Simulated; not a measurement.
# AlGeH3 (triplet): from a generated start to a stationary point

Where does this start of AlGeH3 (triplet) end when it is relaxed?

Program: an electronic-structure code, Gaussian basis. Level of theory: UKS PBE0/def2-TZVP. These are calculated values, not measurements.

**1. Where the work starts**

5 atoms, charge 0, spin multiplicity 3.

Atoms are counted from 1 here; the program's logs count them from 0.

Bond lengths: Ge1–Al2 2.451 Å, Ge1–H3 1.524 Å, Ge1–H4 1.524 Å, Ge1–H5 1.524 Å. Angles: Al2–Ge1–H3 116.1°, Al2–Ge1–H4 116.1°, Al2–Ge1–H5 116.1°, H3–Ge1–H4 102.1°, H3–Ge1–H5 102.1°, H4–Ge1–H5 102.1°.

The start was built by rule and, where that kept it together, relaxed with GFN2-xTB. Sticks and bond lists go by distance. No spin-orbit coupling is included. 

**2. Relaxation**

File in.yaml:

```yaml
crystal:
  periodic: [false, false, false]
  atoms:
    - {symbol: Ge, position_ang: [-0.624544, -0.003749, 0.000967]}
    - {symbol: Al, position_ang: [1.826519, 0.010964, -0.002829]}
    - {symbol: H, position_ang: [-1.303070, 1.360558, 0.007742]}
    - {symbol: H, position_ang: [-1.288898, -0.696896, 1.184167]}
    - {symbol: H, position_ang: [-1.292628, -0.686982, -1.185893]}
basis:
  gaussian: {orbitals: def2-TZVP}
magnetization: {spin_polarized: true, initial_magnetization: 2}
hamiltonian: {xc: pbe0}
relax: {f_tol: 0.004, max_steps: 80}
```

The run is started by

```console
$ dft run in.yaml --threads 1 --pin off --events-out ev --progress --plain --max-ram 2176MiB
```

Output:

```text
Functional definition: PBE0
  name "PBE0"
  cite "Adamo & Barone, J. Chem. Phys. 110, 6158 (1999) doi:10.1063/1.478522"
  cite "Perdew, Burke & Ernzerhof, Phys. Rev. Lett. 77, 3865 (1996) doi:10.1103/PhysRevLett.77.3865"
  parent pbe
  parameter a = 0.25
  parameter kappa = 0.804
  parameter beta = 0.06672455060314922
  exchange = (1 - a)*pbe_x(kappa = kappa, mu = beta*pi^2/3) + a*exact_x
  correlation = pbe_c(beta = beta)
812 factors; their error is unknown
mean field evaluation 1: about -63149.6655 eV, gradient 1.3e1 eV
mean field evaluation 2: about -63150.0440 eV, gradient 1.0e1 eV
mean field evaluation 4: about -63150.8963 eV, gradient 1.1e0 eV
mean field evaluation 8: about -63151.1901 eV, gradient 2.1e-2 eV
mean field evaluation 16: about -63151.1901 eV, gradient 3.6e-5 eV
mean field evaluation 32: about -63151.1901 eV, gradient 6.0e-3 eV
mean field evaluation 64: about -63151.1901 eV, gradient 2.8e-4 eV
mean field -63151.19011033 eV, -2320.7634311407 hartree, gradient 2.0e-10 eV, S^2 2.003718; 6 other end points of the search recorded, 0 dependent functions left out
the calculation of the forces begins
reference -63151.19014000 eV, -2320.7634322308 hartree; 25, 23 occupied and 78, 80 virtual orbitals, 812 factors
WARN: the results are in doubt because the forces break the atoms' symmetry
relax step   1: F+E_penalty+E_count = -63151.19011033 eV  Δ(F+E_penalty+E_count) = +0.000e0 eV  max|allowed force component| = 6.838e-1 eV/Å  Δτ_max = 0.0000 Å  (333 SCF iters, accepted)
these checks for a lower state are left out or cut short: starts, cluster_reference, orbital_swaps, neighbouring_geometries, increment
812 factors; their error is unknown
mean field evaluation 96: about -63151.2860 eV, gradient 3.3e-7 eV
mean field -63151.28597714 eV, -2320.7669541807 hartree, gradient 3.0e-8 eV, S^2 2.004354; 1 other end points of the search recorded, 0 dependent functions left out
the calculation of the forces begins
reference -63151.28600735 eV, -2320.7669552910 hartree; 25, 23 occupied and 78, 80 virtual orbitals, 812 factors
relax step   2: F+E_penalty+E_count = -63151.28597714 eV  Δ(F+E_penalty+E_count) = -9.587e-2 eV  max|allowed force component| = 3.464e-1 eV/Å  Δτ_max = 0.1639 Å  (120 SCF iters, accepted)
these checks for a lower state are left out or cut short: starts, cluster_reference, orbital_swaps, neighbouring_geometries, increment
812 factors; their error is unknown
mean field -63151.30220945 eV, -2320.7675507073 hartree, gradient 3.2e-8 eV, S^2 2.004564; 0 other end points of the search recorded, 0 dependent functions left out
the calculation of the forces begins
reference -63151.30223960 eV, -2320.7675518153 hartree; 25, 23 occupied and 78, 80 virtual orbitals, 812 factors
relax step   3: F+E_penalty+E_count = -63151.30220945 eV  Δ(F+E_penalty+E_count) = -1.623e-2 eV  max|allowed force component| = 6.466e-2 eV/Å  Δτ_max = 0.0518 Å  (88 SCF iters, accepted)
these checks for a lower state are left out or cut short: starts, cluster_reference, orbital_swaps, neighbouring_geometries, increment
812 factors; their error is unknown
mean field evaluation 128: about -63151.3032 eV, gradient 5.5e-5 eV
mean field -63151.30322497 eV, -2320.7675880271 hartree, gradient 9.7e-8 eV, S^2 2.004506; 0 other end points of the search recorded, 0 dependent functions left out
the calculation of the forces begins
reference -63151.30325510 eV, -2320.7675891343 hartree; 25, 23 occupied and 78, 80 virtual orbitals, 812 factors
relax step   4: F+E_penalty+E_count = -63151.30322497 eV  Δ(F+E_penalty+E_count) = -1.016e-3 eV  max|allowed force component| = 1.762e-2 eV/Å  Δτ_max = 0.0114 Å  (93 SCF iters, accepted)
these checks for a lower state are left out or cut short: starts, cluster_reference, orbital_swaps, neighbouring_geometries, increment
812 factors; their error is unknown
mean field -63151.30334994 eV, -2320.7675926195 hartree, gradient 2.8e-7 eV, S^2 2.004495; 0 other end points of the search recorded, 0 dependent functions left out
the calculation of the forces begins
reference -63151.30338006 eV, -2320.7675937263 hartree; 25, 23 occupied and 78, 80 virtual orbitals, 812 factors
relax step   5: F+E_penalty+E_count = -63151.30334994 eV  Δ(F+E_penalty+E_count) = -1.250e-4 eV  max|allowed force component| = 6.592e-3 eV/Å  Δτ_max = 0.0078 Å  (81 SCF iters, accepted)
these checks for a lower state are left out or cut short: starts, cluster_reference, orbital_swaps, neighbouring_geometries, increment
812 factors; their error is unknown
mean field evaluation 160: about -63151.3034 eV, gradient 1.5e-5 eV
mean field -63151.30335663 eV, -2320.7675928651 hartree, gradient 2.9e-7 eV, S^2 2.004495; 0 other end points of the search recorded, 0 dependent functions left out
the calculation of the forces begins
reference -63151.30338674 eV, -2320.7675939719 hartree; 25, 23 occupied and 78, 80 virtual orbitals, 812 factors
relax step   6: F+E_penalty+E_count = -63151.30335663 eV  Δ(F+E_penalty+E_count) = -6.685e-6 eV  max|allowed force component| = 2.841e-3 eV/Å  Δτ_max = 0.0016 Å  (79 SCF iters, accepted)
812 factors; their error is unknown
mean field evaluation 192: about -63151.3034 eV, gradient 8.6e-5 eV
mean field -63151.30335663 eV, -2320.7675928651 hartree, gradient 2.9e-7 eV, S^2 2.004495; 4 other end points of the search recorded, 0 dependent functions left out
the calculation of the forces begins
reference -63151.30338674 eV, -2320.7675939719 hartree; 25, 23 occupied and 78, 80 virtual orbitals, 812 factors
Total energy: -63151.30338674 eV, -2320.7675939719 hartree
Atom 0 at    -0.720799     0.017687    -0.036496 Å, force     0.002841     0.000909    -0.001563 eV/Å
Atom 1 at     1.787355    -0.028565     0.064479 Å, force    -0.000118    -0.000056     0.000279 eV/Å
Atom 2 at    -1.307410     1.442808    -0.003633 Å, force    -0.000846     0.000777     0.000226 eV/Å
Atom 3 at    -1.145788    -0.730519     1.242997 Å, force    -0.000818    -0.001002     0.001692 eV/Å
Atom 4 at    -1.295978    -0.717516    -1.263193 Å, force    -0.001059    -0.000628    -0.000633 eV/Å
Dipole moment:     0.047181     0.009709    -0.016271 e Å
```

It took 3.9 min on 1 thread of AMD EPYC 7R43, shared host; peak memory 0.37 GiB.

Step by step:

| step | energy from step 1 (eV) | largest force component (eV/Å) |
| --- | --- | --- |
| 1 | 0.0000 | 0.6838 |
| 2 | -0.0959 | 0.3464 |
| 3 | -0.1121 | 0.0647 |
| 4 | -0.1131 | 0.0176 |
| 5 | -0.1132 | 0.0066 |
| 6 | -0.1132 | 0.0028 |

Bond lengths before and after, largest changes first:

| bond | before (Å) | after (Å) | change (Å) |
| --- | --- | --- | --- |
| Ge1–Al2 | 2.451 | 2.511 | +0.060 |
| Ge1–H4 | 1.524 | 1.542 | +0.018 |
| Ge1–H3 | 1.524 | 1.541 | +0.018 |
| Ge1–H5 | 1.524 | 1.541 | +0.018 |

Mulliken charges at the end point, from the report:

| atom | value (e) |
| --- | --- |
| Ge1 | -0.12 |
| Al2 | 0.06 |
| H3 | 0.02 |
| H4 | 0.02 |
| H5 | 0.02 |

At the end: Bond lengths: Ge1–Al2 2.511 Å, Ge1–H3 1.541 Å, Ge1–H4 1.542 Å, Ge1–H5 1.541 Å. Angles: Al2–Ge1–H3 113.4°, Al2–Ge1–H4 103.5°, Al2–Ge1–H5 113.3°, H3–Ge1–H4 109.0°, H3–Ge1–H5 108.4°, H4–Ge1–H5 109.0°.

**3. What came out**

| quantity | value |
| --- | --- |
| steps | 6 |
| energy gained | 0.113 eV |
| shift from the start (rms) | 0.107 Å |
| total energy | -63151.3034 eV |
| dipole moment | 0.24 D |
| ⟨S²⟩ | 2.004 |

The bonds of the start are those of the end. Ge1–Al2 went from 2.451 to 2.511 Å. No vibrations were run, so this is a stationary point, not a proven minimum, and this spin need not be the ground state's.
